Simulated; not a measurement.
Debugging a single point of YbP, space group Fm-3m (the DFT code, driven from Python).

Script `scf_ybp.py`:
```python
# -*- coding: utf-8 -*-
'''Self-consistent field of YbP at the given structure.'''

import dft
import numpy as np
from pymatgen.core import Structure
from scipy.ndimage import map_coordinates

config = {
    'xc': 'lda',
    'ecut': 450,
    'k_spacing': 0.32,
    'smearing': 'Fermi-Dirac',
    'smearing_width': 0.05,
}

ybp = (
    dft.Lattice.from_parameters(3.925503, 3.925503, 3.925503, alpha=60.0, beta=60.0, gamma=60.0)
    .atom('Yb', [0.5, 0.5, 0.5])
    .atom('P', [0.0, 0.0, 0.0])
)

# functional, basis and sampling
calculation = ybp.calculation()
calculation = calculation.functional(config['xc'])
calculation = calculation.basis(config['ecut'])
calculation = calculation.kpoints(spacing=config['k_spacing'])
calculation = calculation.occupations(config['smearing'], width=config['smearing_width'])
calculation = calculation.density()
calculation = calculation.forces()
calculation = calculation.stress()
result = calculation.run(threads=1, backend='cpu')
r = result.report()

print(f'free energy      {r["free_energy_ev"]:.5f} eV')
print(f'per atom         {r["free_energy_ev"] / len(result.lattice.sites):.5f} eV')
print(f'SCF iterations   {r["n_iterations"]}  (converged: {r["converged"]})')

final = Structure(result.lattice.cell_ang, [s.symbol for s in result.lattice.sites], [s.position_frac for s in result.lattice.sites])
# smooth valence density along the shortest bond of atom 0
rho = result.density()
total = sum(channel.density_e_per_ang3 for channel in rho.channels[:2])
grid_cell = np.asarray(rho.fft_grid_basis) @ result.lattice.cell_ang
partner = min(final.get_neighbors(final[0], 5.0), key=lambda n: n.nn_distance)
line = np.linspace(final[0].coords, partner.coords, 11)
points = (line @ np.linalg.inv(grid_cell)) * rho.dims
values = map_coordinates(total, points.T, order=3, mode='grid-wrap')
print(f'from {final[0].specie} to {partner.specie}, {partner.nn_distance:.3f} A')
for t, value in zip(np.linspace(0, partner.nn_distance, 11), values):
    print(f'{t:7.3f} A  {value:9.4f} e/A^3')

# forces, one row an atom
forces = np.array(r['forces_ev_ang'])
norms = np.linalg.norm(forces, axis=1)
print('largest force {:.4f} eV/A on atom {}'.format(norms.max(), norms.argmax()))
print(np.array2string(forces, precision=4, suppress_small=True))

print(calculation.to_yaml())

# the stress is positive in compression
stress = np.array(r['stress_gpa'])
print(f'pressure {np.trace(stress) / 3:.3f} GPa')
print('stress tensor, GPa, positive in compression')
print(np.round(stress, 3) + 0.0)

used = r['setup']
print('cutoffs (eV):', used['ecut_ev'], used['ecutrho_ev'], ' FFT grid:', used['fft_dense'])
print('cell volume {:.3f} A^3, {} symmetry operations'.format(used['cell_volume_ang3'], used['n_sym_ops']))
```

```console
$ python scf_ybp.py
Traceback (most recent call last):
  File "scf_ybp.py", line 33, in <module>
    r = result.report()
TypeError: 'dict' object is not callable
$ echo $?
1
```

Why does it end like this?

The fault: report is a dict, not a method. The correction:

```diff
--- before
+++ after
@@ -32,3 +32,3 @@
 result = calculation.run(threads=1, backend='cpu')
-r = result.report()
+r = result.report
```

With that change:

Running `python scf_ybp.py` prints:
```text
free energy      -14289.21766 eV
per atom         -7144.60883 eV
SCF iterations   8  (converged: True)
from Yb to P, 2.776 A
  0.000 A    40.6902 e/A^3
  0.278 A    27.1219 e/A^3
  0.555 A     8.3344 e/A^3
  0.833 A     1.5990 e/A^3
  1.110 A     0.4172 e/A^3
  1.388 A     0.2777 e/A^3
  1.665 A     0.3958 e/A^3
  1.943 A     0.6445 e/A^3
  2.221 A     0.6614 e/A^3
  2.498 A     0.2095 e/A^3
  2.776 A     0.0264 e/A^3
largest force 0.0000 eV/A on atom 0
[[ 0.  0. -0.]
 [ 0.  0. -0.]]
crystal:
  lattice:
    a: 3.925503
    b: 3.925503
    c: 3.925503
    alpha: 60.0
    beta: 60.0
    gamma: 60.0
  atoms:
    - { symbol: Yb, position: [0.5, 0.5, 0.5] }
    - { symbol: P, position: [0.0, 0.0, 0.0] }
basis:
  ecutwfc: 450.0
kpoints:
  mp_grid:
    kspacing: 0.32
hamiltonian:
  xc: lda
scf:
  occupations:
    method: fermi_dirac
    width: 0.05
output:
  write_density: true
  forces: true
  stress: true

pressure -3.890 GPa
stress tensor, GPa, positive in compression
[[-3.89  0.    0.  ]
 [ 0.   -3.89  0.  ]
 [ 0.    0.   -3.89]]
cutoffs (eV): 450.0 1800.0  FFT grid: [30, 30, 30]
cell volume 42.773 A^3, 48 symmetry operations
```

Caveats:
- Absolute energies stand on the zero of these potentials, so only differences at equal settings mean something.
- Semilocal functionals put the nearly full 4f shell of Yb too close to the Fermi level.
- For a metal this k-point mesh is coarse: on a finer one energies can move by several to tens of meV an atom and pressures by half a GPa or more, differences at one mesh by less.
- Densities and potentials on the grid are those of the valence electrons, and inside the cores they hang on the potentials used.
- The structure is a deposited one; some such entries were measured under pressure or heat, so a shift against it needn't be the functional's error alone.
- Finished in 2.4 s on 1 thread of Arm Neoverse V1, on a shared host, peak memory 0.4 GiB.

(A comment or docstring line of the script was reworded after the run, the code is as it ran; lines on the test bed's own set-up are left out of the output.)
